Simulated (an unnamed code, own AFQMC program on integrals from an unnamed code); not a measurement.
# BGeH (triplet): AFQMC on the coupled-cluster ladder at distance Ge1–B2 = 5.292 Å, cc-pVDZ, part 2 of 2

unnamed code, Gaussian basis, and an in-house AFQMC program on its integrals; all values are calculated; cc-pVDZ, frozen cores.

**12. Phaseless AFQMC, single-determinant trial on UHF (settings varied)**

It reads the integrals that the CCSD(T) run on this determinant wrote.

Run with:

```
afqmc ham --method phaseless --trial hf --walkers 20 --populations 1 --least-time 40 --time-step 0.2 --steps-per-block 5 --equilibration-blocks 10 --max-blocks 100 --target-error 0.00136 --factor-cut 1e-05 --start determinant --seed 4274 --taylor-order 8
```

Log:

```text
orbitals 31  electrons 5 3  factors 191 of 506
reference energy -2100.42371942 Eh
CCSD correlation -0.13712181 Eh in 24 cycles, weight of the determinant in the CISD state 0.7090
energy of the start -2100.423719 Eh
 block  time / (1/Eh)  mean weight  energy / Eh
     1     1.000  1.0618  -2100.517021
     2     2.000  0.9545  -2100.567108
     3     3.000  1.0915  -2100.561703
     4     4.000  1.0312  -2100.556759
     5     5.000  0.9258  -2100.535482
     6     6.000  1.1311  -2100.567945
     7     7.000  0.9775  -2100.535944
     8     8.000  0.9690  -2100.554198
     9     9.000  1.0361  -2100.540596
    10    10.000  1.1158  -2100.575933
    11    11.000  0.9853  -2100.534979
    13    13.000  1.0473  -2100.549908
    15    15.000  1.1262  -2100.545486
    17    17.000  0.9693  -2100.546214
    19    19.000  1.0634  -2100.511229
    21    21.000  1.0523  -2100.525822
    23    23.000  1.0758  -2100.561376
    25    25.000  0.9421  -2100.539295
    27    27.000  1.0204  -2100.569510
    29    29.000  0.9608  -2100.545434
    31    31.000  0.9316  -2100.601601
    33    33.000  0.9361  -2100.568342
    35    35.000  0.9966  -2100.536884
    37    37.000  1.1660  -2100.555578
    39    39.000  1.1255  -2100.539602
    41    41.000  1.0086  -2100.558844
    43    43.000  1.0835  -2100.546904
    45    45.000  0.9011  -2100.557718
    47    47.000  0.9570  -2100.550233
    49    49.000  0.9841  -2100.543777
    51    51.000  1.1353  -2100.584976
    53    53.000  1.1901  -2100.523836
    55    55.000  1.1611  -2100.597671
    57    57.000  0.9896  -2100.549037
    59    59.000  1.1491  -2100.561970
    61    61.000  0.9470  -2100.590679
    63    63.000  0.9152  -2100.549522
    65    65.000  0.8510  -2100.572010
    67    67.000  0.9486  -2100.558442
    69    69.000  0.9077  -2100.539766
    71    71.000  1.1314  -2100.678877
    73    73.000  0.9183  -2100.548488
    75    75.000  1.0702  -2100.555610
    77    77.000  0.9634  -2100.572643
    79    79.000  1.0330  -2100.558291
    81    81.000  0.9491  -2100.553575
    83    83.000  0.9686  -2100.613433
    85    85.000  0.8915  -2100.665086
    87    87.000  0.9427  -2100.562355
    89    89.000  1.1581  -2100.609310
    91    91.000  1.0136  -2100.582813
    93    93.000  1.0524  -2100.546996
    95    95.000  0.9164  -2100.522790
    97    97.000  1.1076  -2100.546081
    99    99.000  1.0502  -2100.593918
   101   101.000  0.9366  -2100.539461
   103   103.000  0.9931  -2100.555709
   105   105.000  0.8887  -2100.570034
   107   107.000  0.9501  -2100.550008
   109   109.000  0.9932  -2100.547279
blocks merged  error / Eh  count
     1  0.002796  100
     2  0.003191  50
     4  0.003750  25
     8  0.004231  12
energy -2100.561988 +/- 0.003750 Eh
```

Energy -57159.2036 ± 0.1020 eV. Caveats: constraint bias not in the error; error above the target.

**13. CCSD(T) on ROHF**

The input, in.yaml:

```yaml
crystal:
  periodic: [false, false, false]
  atoms:
    - {symbol: Ge, position_ang: [0.000000, 0.000000, -3.924173]}
    - {symbol: B, position_ang: [0.000000, 0.000000, 1.367827]}
    - {symbol: H, position_ang: [0.000000, 0.000000, 2.556346]}
basis:
  gaussian: {orbitals: cc-pVDZ}
magnetization: {spin_polarized: false, initial_magnetization: 2}
correlation: {method: ccsd_t, electrons: outside_noble_gas, hamiltonian_folder: ham}
```

Run with:

```
dft run in.yaml --threads 1 --pin off --events-out ev --progress --plain --max-ram 1382MiB
```

Log, cut to the lines that bear on the results:

```text
Functional definition: HF
  name "HF"
  cite "Fock, Z. Phys. 61, 126 (1930) doi:10.1007/BF01340294"
  parent pbe
[...]
506 factors; integrals over basis functions are off by at most 7.2e-4 eV
[...]
mean field -57155.17989979 eV, -2100.4141201448 hartree, gradient 1.7e-6 eV, S^2 2.000000; 13 other end points of the search recorded, 0 dependent functions left out
[...]
determinant -57155.17989979 eV, -2100.4141201448 hartree, with singles and doubles -57159.16510839 eV, -2100.5605738597 hartree
determinant -57155.12172988 eV, -2100.4119824400 hartree, with singles and doubles -57159.11983600 eV, -2100.5589101301 hartree
determinant -57153.18075732 eV, -2100.3406530140 hartree, with singles and doubles -57156.78118639 eV, -2100.4729663422 hartree
determinant -57153.17664422 eV, -2100.3405018607 hartree, with singles and doubles -57156.78562736 eV, -2100.4731295449 hartree
determinant -57153.17218737 eV, -2100.3403380745 hartree, with singles and doubles -57156.77448043 eV, -2100.4727199024 hartree
determinant -57155.17989979 eV, -2100.4141201448 hartree, with singles and doubles -57159.16469244 eV, -2100.5605585738 hartree
determinant -57155.12172988 eV, -2100.4119824400 hartree, with singles and doubles -57159.12125328 eV, -2100.5589622141 hartree
15 core orbitals not correlated: weight in the atoms' cores, before any rotation towards them, 1.000 or more for the frozen orbitals, at most 0.000 for the correlated occupied ones
reference -57155.17989979 eV, -2100.4141201448 hartree; 5, 3 occupied and 26, 28 virtual orbitals, 506 factors
second order -2.75883661 eV of doubles, -0.05269315 eV of singles
cycle   1  -3.98479952 eV  change   -6.9e-6 eV  update   2.9e-6
cycle   2  -3.98480200 eV  change   -2.5e-6 eV  update   2.1e-6
perturbative correction -0.05785143 eV, -0.0021260009 hartree
Total energy: -57159.22255322 eV, -2100.5626849183 hartree
```

Run time: 8 s. Hardware: 1 thread of Arm Neoverse V1, shared host.

From the report: correlation -4.0427 eV; T1 0.016; largest double amplitude 0.12.

This run also writes the integrals to the folder ham.

**14. CCSDT(Q) on ROHF**

in.yaml, as its differences from that of step 13:

```diff
@@ -9,2 +9,2 @@
 magnetization: {spin_polarized: false, initial_magnetization: 2}
-correlation: {method: ccsd_t, electrons: outside_noble_gas, hamiltonian_folder: ham}
+correlation: {method: ccsdt_q, electrons: outside_noble_gas}
```

The command is unchanged.

Log, cut to the lines that bear on the results:

```text
Functional definition: HF
  name "HF"
  cite "Fock, Z. Phys. 61, 126 (1930) doi:10.1007/BF01340294"
  parent pbe
[...]
818 factors; integrals over basis functions are off by at most 1.4e-7 eV
[...]
mean field -57155.17991083 eV, -2100.4141205507 hartree, gradient 1.7e-6 eV, S^2 2.000000; 15 other end points of the search recorded, 0 dependent functions left out
[...]
determinant -57155.17991083 eV, -2100.4141205507 hartree, with singles and doubles -57159.16511712 eV, -2100.5605741806 hartree
determinant -57155.12174785 eV, -2100.4119831004 hartree, with singles and doubles -57159.11985043 eV, -2100.5589106603 hartree
determinant -57153.18076934 eV, -2100.3406534559 hartree, with singles and doubles -57156.78119826 eV, -2100.4729667782 hartree
determinant -57153.17667111 eV, -2100.3405028489 hartree, with singles and doubles -57156.78565146 eV, -2100.4731304303 hartree
determinant -57153.17220114 eV, -2100.3403385805 hartree, with singles and doubles -57156.77448610 eV, -2100.4727201108 hartree
determinant -57155.17991083 eV, -2100.4141205507 hartree, with singles and doubles -57159.16469887 eV, -2100.5605588101 hartree
determinant -57155.12174785 eV, -2100.4119831004 hartree, with singles and doubles -57159.12126490 eV, -2100.5589626411 hartree
[...]
15 core orbitals not correlated: weight in the atoms' cores, before any rotation towards them, 1.000 or more for the frozen orbitals, at most 0.000 for the correlated occupied ones
reference -57155.17991083 eV, -2100.4141205507 hartree; 5, 3 occupied and 26, 28 virtual orbitals, 818 factors
second order -2.75884544 eV of doubles, -0.05269315 eV of singles
cycle   1  -3.56711347 eV  change   -7.5e-1 eV  update   8.4e-2
[...]
cycle  28  -4.06150244 eV  change    2.1e-8 eV  update   5.5e-7
perturbative correction -0.00223722 eV, -0.0000822164 hartree
Total energy: -57159.24365050 eV, -2100.5634602288 hartree
```

Wall time 18 s (1 thread of Arm Neoverse V1, shared host).

From the report: correlation -4.0637 eV; T1 0.017; largest double amplitude 0.12.

**15. Phaseless AFQMC, CISD trial on ROHF**

It reads the integrals that the CCSD(T) run on this determinant wrote.

Run with:

```
afqmc ham --method phaseless --trial cisd --walkers 60 --populations 1 --least-time 40 --time-step 0.005 --steps-per-block 50 --equilibration-blocks 40 --max-blocks 300 --target-error 0.00068 --factor-cut 1e-05 --start spin_pure --seed 3088 --release-times 0.24,0.51,0.99,1.62,2.4 --release-step 0.03 --release-every 4 --taylor-order 6
```

Log:

```text
orbitals 31  electrons 5 3  factors 191 of 506
reference energy -2100.41412014 Eh
CCSD correlation -0.14643863 Eh in 12 cycles, weight of the determinant in the CISD state 0.8698
energy of the start -2100.560555 Eh
 block  time / (1/Eh)  mean weight  energy / Eh
     1     0.250  1.0004  -2100.558784
     2     0.500  0.9993  -2100.558410
     3     0.750  0.9988  -2100.558862
     4     1.000  1.0009  -2100.559048
     5     1.250  1.0011  -2100.559773
     6     1.500  0.9997  -2100.561036
     7     1.750  1.0004  -2100.560701
     8     2.000  0.9984  -2100.562009
     9     2.250  1.0002  -2100.560575
    10     2.500  0.9995  -2100.561391
    11     2.750  0.9993  -2100.562190
    16     4.000  1.0011  -2100.564658
    21     5.250  0.9998  -2100.560725
    26     6.500  1.0004  -2100.560027
    31     7.750  0.9993  -2100.564255
    36     9.000  1.0007  -2100.562258
    41    10.250  1.0007  -2100.561384
    46    11.500  1.0004  -2100.562152
    51    12.750  1.0001  -2100.563784
    56    14.000  1.0003  -2100.562477
    61    15.250  1.0007  -2100.562391
    66    16.500  0.9991  -2100.560893
    71    17.750  0.9992  -2100.563189
    76    19.000  1.0018  -2100.561753
    81    20.250  1.0000  -2100.564184
    86    21.500  0.9999  -2100.564989
    91    22.750  0.9988  -2100.560053
    96    24.000  1.0013  -2100.560470
   101    25.250  0.9999  -2100.561391
   106    26.500  1.0002  -2100.561506
   111    27.750  1.0001  -2100.562776
   116    29.000  0.9992  -2100.562150
   121    30.250  0.9996  -2100.562967
   126    31.500  0.9988  -2100.565382
   131    32.750  1.0025  -2100.560557
   136    34.000  0.9999  -2100.561134
   141    35.250  1.0012  -2100.562217
   146    36.500  1.0011  -2100.562080
   151    37.750  1.0014  -2100.561529
   156    39.000  1.0005  -2100.561707
   161    40.250  0.9986  -2100.560305
   166    41.500  1.0014  -2100.561446
   171    42.750  0.9991  -2100.562768
   176    44.000  0.9986  -2100.566411
   181    45.250  0.9998  -2100.565536
   186    46.500  0.9999  -2100.570418
   191    47.750  1.0006  -2100.562479
   196    49.000  0.9999  -2100.562972
blocks merged  error / Eh  count
     1  0.000153  160
     2  0.000183  80
     4  0.000222  40
     8  0.000227  20
    16  0.000282  10
released: time / (1/Eh)  energy / Eh  error  mean overlap
  0.24  -2100.562855  0.000294  1.0046
  0.51  -2100.563173  0.000392  1.0163
  0.99  -2100.563330  0.000395  1.0226
  1.62  -2100.563213  0.000347  1.0231
  2.40  -2100.564376  0.000478  0.9855
energy -2100.562950 +/- 0.000227 Eh
```

Hardware: 1 thread of Arm Neoverse V1, shared host.

Energy -57159.2298 ± 0.0062 eV. Caveats: constraint bias not in the error.

**16. Phaseless AFQMC, CISD trial on ROHF (settings varied)**

It reads the integrals that the CCSD(T) run on this determinant wrote.

Run with:

```
afqmc ham --method phaseless --trial cisd --walkers 80 --populations 1 --least-time 40 --time-step 0.0025 --steps-per-block 10 --equilibration-blocks 120 --max-blocks 800 --target-error 0.00136 --factor-cut 0.0001 --start spin_pure --seed 8643 --taylor-order 6
```

Log:

```text
orbitals 31  electrons 5 3  factors 162 of 506
reference energy -2100.41412014 Eh
CCSD correlation -0.14643807 Eh in 12 cycles, weight of the determinant in the CISD state 0.8698
energy of the start -2100.560555 Eh
 block  time / (1/Eh)  mean weight  energy / Eh
     1     0.025  1.0004  -2100.560239
     2     0.050  1.0000  -2100.559926
     3     0.075  0.9994  -2100.559709
     4     0.100  1.0003  -2100.559478
     5     0.125  0.9999  -2100.559277
     6     0.150  1.0004  -2100.559180
     7     0.175  0.9997  -2100.559071
     8     0.200  0.9999  -2100.558976
     9     0.225  0.9993  -2100.558871
    10     0.250  0.9997  -2100.558697
    24     0.600  1.0003  -2100.558495
    47     1.175  1.0005  -2100.559914
    70     1.750  1.0003  -2100.563489
    93     2.325  1.0001  -2100.564080
   116     2.900  0.9999  -2100.563766
   139     3.475  1.0003  -2100.560301
   162     4.050  0.9997  -2100.561785
   185     4.625  1.0005  -2100.560311
   208     5.200  1.0006  -2100.562230
   231     5.775  0.9998  -2100.562955
   254     6.350  1.0004  -2100.559759
   277     6.925  1.0002  -2100.561088
   300     7.500  1.0003  -2100.561071
   323     8.075  0.9997  -2100.562612
   346     8.650  0.9996  -2100.561917
   369     9.225  1.0001  -2100.560951
   392     9.800  0.9992  -2100.559636
   415    10.375  1.0002  -2100.562158
   438    10.950  0.9993  -2100.564064
   461    11.525  1.0006  -2100.562220
   484    12.100  0.9998  -2100.565390
   507    12.675  1.0001  -2100.563081
   530    13.250  1.0003  -2100.563037
   553    13.825  1.0001  -2100.560806
   576    14.400  0.9997  -2100.562977
   599    14.975  0.9991  -2100.561439
   622    15.550  1.0005  -2100.564632
   645    16.125  0.9999  -2100.565118
   668    16.700  1.0007  -2100.564851
   691    17.275  0.9994  -2100.561119
   714    17.850  0.9999  -2100.563717
   737    18.425  0.9997  -2100.561106
   760    19.000  1.0000  -2100.566132
   783    19.575  1.0003  -2100.567200
   806    20.150  1.0001  -2100.559989
   829    20.725  1.0004  -2100.560687
   852    21.300  0.9999  -2100.561774
   875    21.875  1.0006  -2100.561993
   898    22.450  1.0001  -2100.560634
blocks merged  error / Eh  count
     1  0.000069  800
     2  0.000096  400
     4  0.000132  200
     8  0.000180  100
    16  0.000244  50
    32  0.000328  25
    64  0.000441  12
energy -2100.562492 +/- 0.000328 Eh
```

Energy -57159.2173 ± 0.0089 eV. The run doesn't count as converged. Caveats: constraint bias not in the error; error not settled. The error still grows with block length (0.0066 to 0.0120 eV), so the bar may be too small.

**17. AFQMC on the ladder**

On the UHF determinant, counted from CCSDT(Q) (a yardstick, not exact):

```tsv
level	energy (eV)	from CCSDT(Q) (meV)	statistical error (meV)
HF	-57155.4411	+3810.7	
MP2	-57157.8770	+1374.9	
CCSD	-57159.1724	+79.4	
CCSD(T)	-57159.2287	+23.1	
CCSDT(Q)	-57159.2518	0.0	
Phaseless AFQMC, CISD trial, step 0.005, 60 walkers	-57159.2337	+18.2	10.6
Phaseless AFQMC, single-determinant trial, step 0.005, 120 walkers	-57159.0531	+198.8	29.0
```

On the ROHF determinant, counted from CCSDT(Q) (a yardstick, not exact):

```tsv
level	energy (eV)	from CCSDT(Q) (meV)	statistical error (meV)
HF	-57155.1799	+4063.8	
MP2	-57157.9914	+1252.2	
CCSD	-57159.1647	+78.9	
CCSD(T)	-57159.2226	+21.1	
CCSDT(Q)	-57159.2437	0.0	
Phaseless AFQMC, CISD trial, step 0.005, 60 walkers	-57159.2298	+13.9	6.2
```

The functionals' totals stand on their own zeros and serve differences with other points: PBE -57193.052 eV; r2SCAN -57201.998 eV; PBE0 -57194.810 eV; B3LYP -57204.574 eV; wB97M-V -57199.745 eV; B2PLYP -57191.033 eV.

**18. Summary of results**

What follows sums up all 2 parts.

| quantity | value |
| --- | --- |
| CCSD(T) on UHF from CCSDT(Q) | +23.1 meV |
| Phaseless AFQMC, CISD trial on UHF from CCSDT(Q) | +18.2 ± 10.6 meV |
| Phaseless AFQMC, single-determinant trial on UHF from CCSDT(Q) | +198.8 ± 29.0 meV |
| CCSD(T) on ROHF from CCSDT(Q) | +21.1 meV |
| Phaseless AFQMC, CISD trial on ROHF from CCSDT(Q) | +13.9 ± 6.2 meV |

What this shows: On UHF the phaseless walk with the CISD trial lies +18.2 meV from CCSDT(Q), within three error bars. A single-determinant trial moves the result by +180.6 meV. On ROHF the phaseless walk with the CISD trial lies +13.9 meV from CCSDT(Q), within three error bars. Error bars are statistical and leave out the constraint, the time step and what remains of the start.
